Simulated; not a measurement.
# Searching the electronic states of TiO2

Is TiO2 magnetic at this level, in which order, and do all starts find it? Single-point runs from several starts follow. The cell (12 atoms) is TiO2 in its deposited structure (space group Pbcn). Source: COD entry 2310486; the sample's temperature and pressure aren't taken into account.

Method: DFT r2SCAN, PAW, plane waves, scalar-relativistic.

**1. The starting structure**

Symmetry: Pbcn, No. 60, orthorhombic system. Conventional cell: a = 4.515 Å, b = 5.497 Å, c = 4.939 Å, α = 90.00°, β = 90.00°, γ = 90.00°. O (site symmetry 1) has 3 Ti at 1.89 to 2.05 Å as nearest neighbours. Ti (site symmetry 2) is surrounded by 6 O at 1.89 to 2.05 Å.

Structure file:

```
O Ti
1.0
     4.51500    0.00000    0.00000
     0.00000    5.49700    0.00000
     0.00000    0.00000    4.93900
O Ti
8 4
Direct
  0.28600 0.37600 0.41200
  0.21400 0.12400 0.91200
  0.78600 0.12400 0.58800
  0.71400 0.37600 0.08800
  0.71400 0.62400 0.58800
  0.78600 0.87600 0.08800
  0.21400 0.87600 0.41200
  0.28600 0.62400 0.91200
  0.00000 0.17100 0.25000
  0.50000 0.32900 0.75000
  0.00000 0.82900 0.75000
  0.50000 0.67100 0.25000
```

In tables a label like Ti12 counts atoms in the order of input.yaml; a structure file may count by element.

The first starts: parallel moments, plain SCF; opposed moments +--+, plain SCF; no spin polarisation; spin on, no moments given (the program may seed its own), plain SCF. Further starts follow from what these give.

“Plain SCF” means no search for lower states. Ends within 0.2 meV/atom and 0.1 μB count as one state.

Moments by site are taken inside atomic spheres; the rest lies between them.

**2. Parallel moments, plain SCF**

File input.yaml:

```yaml
crystal:
  lattice:
    - [4.515, 0.0, 0.0]
    - [0.0, 5.497, 0.0]
    - [0.0, 0.0, 4.939]
  atoms:
    - { symbol: O, position: [0.286, 0.376, 0.412] }
    - { symbol: O, position: [0.214, 0.124, 0.912] }
    - { symbol: O, position: [0.786, 0.124, 0.588] }
    - { symbol: O, position: [0.714, 0.376, 0.088] }
    - { symbol: O, position: [0.714, 0.624, 0.588] }
    - { symbol: O, position: [0.786, 0.876, 0.088] }
    - { symbol: O, position: [0.214, 0.876, 0.412] }
    - { symbol: O, position: [0.286, 0.624, 0.912] }
    - { symbol: Ti, position: [0.0, 0.171, 0.25], spin: 1.0 }
    - { symbol: Ti, position: [0.5, 0.329, 0.75], spin: 1.0 }
    - { symbol: Ti, position: [0.0, 0.829, 0.75], spin: 1.0 }
    - { symbol: Ti, position: [0.5, 0.671, 0.25], spin: 1.0 }
magnetization:
  spin_polarized: true
hamiltonian:
  xc: r2scan
  pseudopotentials: { kind: paw }
basis:
  ecutwfc: 500
kpoints:
  mp_grid: { grid: [3, 3, 3] }
scf:
  occupations: { method: fermi_dirac, width: 0.05 }
  lower_state_search: "off"
output:
  forces: true
  stress: true
```

Run with:

```console
$ dft run input.yaml --threads 4 --pin off --max-ram 9216MiB --backend cpu --events-out ev --progress --plain --runs-dir out
```

Standard output, shortened:

```text
[...]
Pseudopotentials: kind: paw
Pseudopotential: O, paw, valence charge 6, recommended cutoff 500 eV (meta_gga), O.paw
Pseudopotential: Ti, paw, valence charge 12, recommended cutoff 500 eV (meta_gga), Ti.paw
Functional definition: r2SCAN
[...]
Crystal: 12 atoms, lattice volume = 122.581 Å³
Basis set: ecut = 500 eV, 3099 PW (Γ), exchange–correlation on 144×180×160 points (64 copies of the dense FFT grid, shifted against one another)
Bands: 62, of which v1, the nominal top of the filled ones, is band 48 counted from 1 (47 counted from 0)
Symmetry: 8 space group operations
Space group: Pbcn (ITA 60), of the structure as read, at distance tolerance 5.0e-5 Å
Magnetic group: BNS 60.417 (UNI 515), of the structure as read, at distance tolerance 5.0e-5 Å
k-points: 8 of 27
[...]
Starting moments: Σ|m| = 4 μB on 4 of 12 sites
[...]
SCF iter   1: F=-14580.987019 eV  HF=-14583.934313 eV  |F-HF|=2.95e0  |Δ(HF+E_count)|=         —  Δρ=6.66e-2 (↑6.66e-2 ↓5.53e-2)  dr2=8.19e0  dr2_τ=4.63e-1  dr2_m=2.33e0  M=0.000 μB ∫|m|=0.940 μB  β_m=0.30  ethr=3.10e-3  ⟨swp⟩=6.0  Hψ=3753  notcnv=0
[...]
spin=Collinear: Resta preconditioning applied to the charge; magnetization (m = ρ↑ − ρ↓) channel mixes plain (no charge-response kernel on spin).
[...]
spin-set hold released at iteration 7 (site moments contracting): the magnetisation degrees of freedom join the quasi-Newton model from the next iteration; the mixer history was flushed
[...]
SCF iter  17: F=-14585.025323 eV  HF=-14585.025323 eV  |F-HF|=1.46e-11  |Δ(HF+E_count)|=   1.02e-9  Δρ=8.17e-8 (↑8.17e-8 ↓7.50e-8)  dr2=2.90e-13  dr2_τ=3.66e-13  dr2_m=6.75e-12  M=0.000 μB ∫|m|=0.000 μB  ethr=1.00e-12  ⟨swp⟩=1.0  Hψ=2664  notcnv=0
WARN: the starting moments were not kept: the SCF closed with an absolute magnetisation of 4.1e-6 μB, where they sum to 4 μB in size (4 sites). That is at most 0.1 of that sum. Measured as dr2_m measures the in/out step, that magnetisation stands 1.3e-12 eV from none, at or under the [...]
this state was not tested for a lower state beside it, because the mixer in use, unlike msr1, does not test its closes by its own steps (another_mixer; see scf.mixing.algorithm and scf.lower_state_search)
SCF converged after 17 iterations
Magnetization: 0.0000 μB (48.0000 up, 48.0000 down)
Absolute magnetization: 0.0000 μB (∫|ρ↑−ρ↓|, with the PAW one-centre terms)
Spin contamination: 0.0000 ħ² per cell (⟨S²⟩ above its minimum at these occupations)
[...]
Free energy (F): -14585.025323 eV
[...]
E sigma→0 (E₀):  -14585.025323 eV
Fermi energy:    10.292774 eV
[...]
--- Forces (eV/Å), atoms counted from 1 ---
  atom   1  O     -0.70462543    -0.07007015     0.13512418
  atom   2  O      0.70462543     0.07007015     0.13512418
  atom   3  O     -0.70462543     0.07007015    -0.13512418
  atom   4  O      0.70462543    -0.07007015    -0.13512418
  atom   5  O      0.70462543     0.07007015    -0.13512418
  atom   6  O     -0.70462543    -0.07007015    -0.13512418
  atom   7  O      0.70462543    -0.07007015     0.13512418
  atom   8  O     -0.70462543     0.07007015     0.13512418
[...]
--- Stress (GPa, compression-positive) ---
        4.193182       0.000000       0.000000
        0.000000       0.162250       0.000000
        0.000000       0.000000       0.223026
  P = ⅓ Tr σ = 1.5262 GPa (15.262 kbar)
```

It took 18 s on 4 threads of Arm Neoverse V1, shared host; peak memory 0.83 GiB.

The state reached is non-magnetic, a gap of 2.83 eV on the k-mesh.

**3. Opposed moments +--+, plain SCF**

Changes to input.yaml since step 2:

```diff
@@ -15,4 +15,4 @@
     - { symbol: Ti, position: [0.0, 0.171, 0.25], spin: 1.0 }
-    - { symbol: Ti, position: [0.5, 0.329, 0.75], spin: 1.0 }
-    - { symbol: Ti, position: [0.0, 0.829, 0.75], spin: 1.0 }
+    - { symbol: Ti, position: [0.5, 0.329, 0.75], spin: -1.0 }
+    - { symbol: Ti, position: [0.0, 0.829, 0.75], spin: -1.0 }
     - { symbol: Ti, position: [0.5, 0.671, 0.25], spin: 1.0 }
@@ -33 +33,5 @@
   stress: true
+  write_density: true
+  write_potential: true
+  elf: true
+  volumetric_format: npy
```

Run with:

```console
$ dft run input.yaml --threads 4 --pin off --max-ram 9216MiB --backend cpu --events-out ev --progress --plain --runs-dir out
```

Standard output, shortened:

```text
[... 13 lines as in an earlier run ...]
Symmetry: 4 space group operations
Space group: Pnc2 (ITA 30), of the structure as read, at distance tolerance 5.0e-5 Å
Magnetic group: BNS 60.420 (UNI 518), of the structure as read, at distance tolerance 5.0e-5 Å
k-points: 8 of 27 (time reversal used)
[... 8 lines as in an earlier run ...]
Starting moments: Σ|m| = 4 μB on 4 of 12 sites
Starting magnetic order: antiferromagnet; an inversion exchanges its spin sublattices: spin-degenerate at every k-point
[... 2 lines as in an earlier run ...]
SCF iter   1: F=-14580.993427 eV  HF=-14583.985889 eV  |F-HF|=2.99e0  |Δ(HF+E_count)|=         —  Δρ=5.99e-2 (↑5.99e-2 ↓5.99e-2)  dr2=8.14e0  dr2_τ=4.53e-1  dr2_m=2.16e0  M=0.000 μB ∫|m|=0.750 μB  β_m=0.30  ethr=3.10e-3  ⟨swp⟩=6.0  Hψ=3827  notcnv=0
[...]
[... 1 line as in an earlier run ...]
[...]
spin-set hold released at iteration 7 (site moments contracting): the magnetisation degrees of freedom join the quasi-Newton model from the next iteration; the mixer history was flushed
[...]
SCF iter  17: F=-14585.025323 eV  HF=-14585.025323 eV  |F-HF|=3.64e-12  |Δ(HF+E_count)|=  9.75e-10  Δρ=1.18e-7 (↑1.18e-7 ↓1.17e-7)  dr2=2.64e-11  dr2_τ=5.23e-13  dr2_m=1.17e-11  M=0.000 μB ∫|m|=0.000 μB  ethr=1.00e-12  ⟨swp⟩=4.1  Hψ=4572  notcnv=0
WARN: the starting moments were not kept: the SCF closed with an absolute magnetisation of 5.9e-6 μB, where they sum to 4 μB in size (4 sites). That is at most 0.1 of that sum. Measured as dr2_m measures the in/out step, that magnetisation stands 3.0e-12 eV from none, at or under the [...]
[... 1 line as in an earlier run ...]
SCF converged after 17 iterations
Magnetization: 0.0000 μB (48.0000 up, 48.0000 down)
Absolute magnetization: 0.0000 μB (∫|ρ↑−ρ↓|, with the PAW one-centre terms)
Spin contamination: 0.0000 ħ² per cell (⟨S²⟩ above its minimum at these occupations)
[...]
Free energy (F): -14585.025323 eV
[...]
E sigma→0 (E₀):  -14585.025323 eV
Fermi energy:    10.292773 eV
[... 41 lines left out: energy terms, forces, stress, bands ...]
```

Run time: 32 s. Hardware: 4 threads of Arm Neoverse V1, shared host; peak memory 0.76 GiB.

Nothing new: the 17 iterations lead to the state found in step 2 (non-magnetic).

**4. No spin polarisation**

Changes to input.yaml since step 3:

```diff
@@ -14,8 +14,6 @@
     - { symbol: O, position: [0.286, 0.624, 0.912] }
-    - { symbol: Ti, position: [0.0, 0.171, 0.25], spin: 1.0 }
-    - { symbol: Ti, position: [0.5, 0.329, 0.75], spin: -1.0 }
-    - { symbol: Ti, position: [0.0, 0.829, 0.75], spin: -1.0 }
-    - { symbol: Ti, position: [0.5, 0.671, 0.25], spin: 1.0 }
-magnetization:
-  spin_polarized: true
+    - { symbol: Ti, position: [0.0, 0.171, 0.25] }
+    - { symbol: Ti, position: [0.5, 0.329, 0.75] }
+    - { symbol: Ti, position: [0.0, 0.829, 0.75] }
+    - { symbol: Ti, position: [0.5, 0.671, 0.25] }
 hamiltonian:
@@ -33,5 +31 @@
   stress: true
-  write_density: true
-  write_potential: true
-  elf: true
-  volumetric_format: npy
```

Run with:

```console
$ dft run input.yaml --threads 4 --pin off --max-ram 9216MiB --backend cpu --events-out ev --progress --plain --runs-dir out
```

Standard output, shortened:

```text
[... 12 lines as in an earlier run ...]
Bands: 60, of which v1, the nominal top of the filled ones, is band 48 counted from 1 (47 counted from 0)
[... 10 lines as in an earlier run ...]
[...]
[... 2 lines as in an earlier run ...]
SCF iter   1: F=-14584.265644 eV  HF=-14584.983453 eV  |F-HF|=7.18e-1  |Δ(HF+E_count)|=         —  Δρ=2.80e-2  dr2=1.11e0  dr2_τ=7.89e-1  ethr=1.77e-3  ⟨swp⟩=5.1  Hψ=1871  notcnv=0
[...]
SCF iter   8: F=-14585.025323 eV  HF=-14585.025323 eV  |F-HF|=3.23e-9  |Δ(HF+E_count)|=  6.78e-10  Δρ=2.45e-6  dr2=7.26e-9  dr2_τ=3.48e-10  ethr=1.04e-10  ⟨swp⟩=4.0  Hψ=1458  notcnv=0
[...]
SCF converged after 8 iterations
Free energy (F): -14585.025323 eV
[...]
E sigma→0 (E₀):  -14585.025323 eV
Fermi energy:    10.292781 eV
[... 36 lines left out: energy terms, forces, stress ...]
```

It took 5.2 s on 4 threads of Arm Neoverse V1, shared host; peak memory 0.75 GiB.

This is the state of step 2 again (non-magnetic), after 8 iterations.

**5. Spin on, no moments given (the program may seed its own), plain SCF**

Changes to input.yaml since step 4:

```diff
@@ -31 +31,7 @@
   stress: true
+  write_density: true
+  write_potential: true
+  elf: true
+  volumetric_format: npy
+magnetization:
+  spin_polarized: true
```

Run with:

```console
$ dft run input.yaml --threads 4 --pin off --max-ram 9216MiB --backend cpu --events-out ev --progress --plain --runs-dir out
```

Standard output, shortened:

```text
band count auto-derived: 64 (N_el = 96.0; filled up to band 48; 60 by the electrons, moments and atoms)
[... 12 lines as in an earlier run ...]
Bands: 64, of which v1, the nominal top of the filled ones, is band 48 counted from 1 (47 counted from 0)
[... 13 lines as in an earlier run ...]
SCF iter   1: F=-14581.003594 eV  HF=-14584.937794 eV  |F-HF|=3.93e0  |Δ(HF+E_count)|=         —  Δρ=4.12e-2 (↑4.12e-2 ↓4.12e-2)  dr2=8.28e0  dr2_τ=3.72e-1  dr2_m=0.00e0  M=0.000 μB ∫|m|=0.000 μB  β_m=0.30  ethr=3.10e-3  ⟨swp⟩=6.0  Hψ=1963  notcnv=0
[...]
[... 1 line as in an earlier run ...]
[...]
SCF iter  12: F=-14585.025323 eV  HF=-14585.025323 eV  |F-HF|=2.87e-9  |Δ(HF+E_count)|=   8.72e-9  Δρ=1.64e-6 (↑1.64e-6 ↓1.64e-6)  dr2=8.95e-9  dr2_τ=2.82e-10  dr2_m=0.00e0  M=0.000 μB ∫|m|=0.000 μB  ethr=1.04e-10  ⟨swp⟩=15.1  Hψ=3767  notcnv=0
[...]
SCF converged after 12 iterations
Magnetization: 0.0000 μB (48.0000 up, 48.0000 down)
Absolute magnetization: 0.0000 μB (∫|ρ↑−ρ↓|)
Spin contamination: 0.0000 ħ² per cell (⟨S²⟩ above its minimum at these occupations)
[...]
Free energy (F): -14585.025323 eV
[...]
E sigma→0 (E₀):  -14585.025323 eV
Fermi energy:    10.292750 eV
[... 41 lines left out: energy terms, forces, stress, bands ...]
```

Run time: 8.9 s. Hardware: 4 threads of Arm Neoverse V1, shared host; peak memory 0.82 GiB.

The run ends in the same state as step 2 (non-magnetic); it took 12 iterations.

**6. Parallel moments scaled by 1.5, plain SCF**

Changes to input.yaml since step 5:

```diff
@@ -14,6 +14,8 @@
     - { symbol: O, position: [0.286, 0.624, 0.912] }
-    - { symbol: Ti, position: [0.0, 0.171, 0.25] }
-    - { symbol: Ti, position: [0.5, 0.329, 0.75] }
-    - { symbol: Ti, position: [0.0, 0.829, 0.75] }
-    - { symbol: Ti, position: [0.5, 0.671, 0.25] }
+    - { symbol: Ti, position: [0.0, 0.171, 0.25], spin: 1.5 }
+    - { symbol: Ti, position: [0.5, 0.329, 0.75], spin: 1.5 }
+    - { symbol: Ti, position: [0.0, 0.829, 0.75], spin: 1.5 }
+    - { symbol: Ti, position: [0.5, 0.671, 0.25], spin: 1.5 }
+magnetization:
+  spin_polarized: true
 hamiltonian:
@@ -35,3 +37 @@
   volumetric_format: npy
-magnetization:
-  spin_polarized: true
```

Run with:

```console
$ dft run input.yaml --threads 4 --pin off --max-ram 9216MiB --backend cpu --events-out ev --progress --plain --runs-dir out
```

Standard output, shortened:

```text
[... 12 lines as in an earlier run ...]
Bands: 63, of which v1, the nominal top of the filled ones, is band 48 counted from 1 (47 counted from 0)
[... 12 lines as in an earlier run ...]
Starting moments: Σ|m| = 6 μB on 4 of 12 sites
[... 2 lines as in an earlier run ...]
SCF iter   1: F=-14580.968597 eV  HF=-14582.672209 eV  |F-HF|=1.70e0  |Δ(HF+E_count)|=         —  Δρ=8.55e-2 (↑8.55e-2 ↓7.29e-2)  dr2=8.07e0  dr2_τ=5.77e-1  dr2_m=5.23e0  M=0.000 μB ∫|m|=1.413 μB  β_m=0.30  ethr=3.10e-3  ⟨swp⟩=6.0  Hψ=3827  notcnv=0
[...]
[... 1 line as in an earlier run ...]
[...]
spin-set hold released at iteration 7 (site moments contracting): the magnetisation degrees of freedom join the quasi-Newton model from the next iteration; the mixer history was flushed
[...]
SCF iter  17: F=-14585.025323 eV  HF=-14585.025323 eV  |F-HF|=2.73e-11  |Δ(HF+E_count)|=   2.17e-9  Δρ=1.20e-7 (↑1.20e-7 ↓1.11e-7)  dr2=1.18e-12  dr2_τ=8.12e-13  dr2_m=1.45e-11  M=0.000 μB ∫|m|=0.000 μB  ethr=1.00e-12  ⟨swp⟩=4.6  Hψ=4690  notcnv=0
WARN: the starting moments were not kept: the SCF closed with an absolute magnetisation of 6.0e-6 μB, where they sum to 6 μB in size (4 sites). That is at most 0.1 of that sum. Measured as dr2_m measures the in/out step, that magnetisation stands 2.8e-12 eV from none, at or under the [...]
[... 1 line as in an earlier run ...]
SCF converged after 17 iterations
Magnetization: 0.0000 μB (48.0000 up, 48.0000 down)
Absolute magnetization: 0.0000 μB (∫|ρ↑−ρ↓|, with the PAW one-centre terms)
Spin contamination: 0.0000 ħ² per cell (⟨S²⟩ above its minimum at these occupations)
[...]
Free energy (F): -14585.025323 eV
[...]
E sigma→0 (E₀):  -14585.025323 eV
Fermi energy:    10.292774 eV
[... 41 lines left out: energy terms, forces, stress, bands ...]
```

Wall time 20 s (4 threads of Arm Neoverse V1, shared host); peak memory 0.83 GiB.

This is the state of step 2 again (non-magnetic), after 17 iterations.

**7. Comparing the starts**

| step | iterations | state | moments of Ti9 Ti10 Ti11 Ti12 (μB) | total (μB) | gap (eV) | pressure (GPa) | above lowest (meV/atom) |
| --- | --- | --- | --- | --- | --- | --- | --- |
| 2 | 17 | 1 | 0.00 0.00 0.00 0.00 | 0.00 | 2.83 | 1.5 | 0.0 |
| 3 | 17 | 1 | 0.00 0.00 0.00 0.00 | 0.00 | 2.83 | 1.5 | 0.0 |
| 4 | 8 | 1 | 0.00 0.00 0.00 0.00 | 0.00 | 2.83 | 1.5 | 0.0 |
| 5 | 12 | 1 | 0.00 0.00 0.00 0.00 | 0.00 | 2.83 | 1.5 | 0.0 |
| 6 | 17 | 1 | 0.00 0.00 0.00 0.00 | 0.00 | 2.83 | 1.5 | 0.0 |

States are numbered from the lowest. Starts by step: 2 parallel moments, plain SCF; 3 opposed moments +--+, plain SCF; 4 no spin polarisation; 5 spin on, no moments given (the program may seed its own), plain SCF; 6 parallel moments scaled by 1.5, plain SCF.

The 5 runs of this session took 84 s in all, from 5.2 s to 32 s each.

Decimal logarithm of the largest residual (eV) by iteration, counted through all cycles of a run:

| iteration | step 2 | step 3 | step 4 | step 5 | step 6 |
| --- | --- | --- | --- | --- | --- |
| 1 | 0.9 | 0.9 | 0.0 | 0.9 | 0.9 |
| 2 | 0.3 | 0.3 | -1.0 | 0.3 | 0.4 |
| 3 | -0.1 | -0.1 | -1.9 | -0.2 | 0.1 |
| 4 | -0.5 | -0.5 | -3.0 | -0.2 | -0.1 |
| 5 | -0.7 | -0.7 | -4.3 | -0.5 | -0.4 |
| 7 | -1.2 | -1.2 | -6.5 | -2.7 | -0.9 |
| 8 | -1.5 | -1.4 | -8.1 | -3.8 | -1.1 |
| 10 | -3.0 | -3.9 | - | -4.9 | -2.8 |
| 11 | -4.2 | -5.5 | - | -6.5 | -4.3 |
| 13 | -7.2 | -6.9 | - | - | -6.8 |
| 14 | -7.8 | -7.5 | - | - | -7.5 |
| 16 | -9.3 | -9.0 | - | - | -9.0 |
| 17 | -11.2 | -10.6 | - | - | -10.8 |

**8. What came out**

| quantity | value |
| --- | --- |
| distinct states | 1 from 5 converged runs |
| lowest state | non-magnetic |
| total moment | 0.00 μB per cell |
| gap on the k-mesh | 2.83 eV |
| pressure | 1.5 GPa |
| largest force | 0.721 eV/Å |

In words: 5 runs converged, all to one state. Spin polarisation gains nothing here: every starting moment dies out. The search isn't exhaustive: larger magnetic cells and non-collinear orders weren't tried.

These are semilocal Kohn-Sham gaps, which aren't the measured quantity. Such gaps usually fall short of the measured ones.
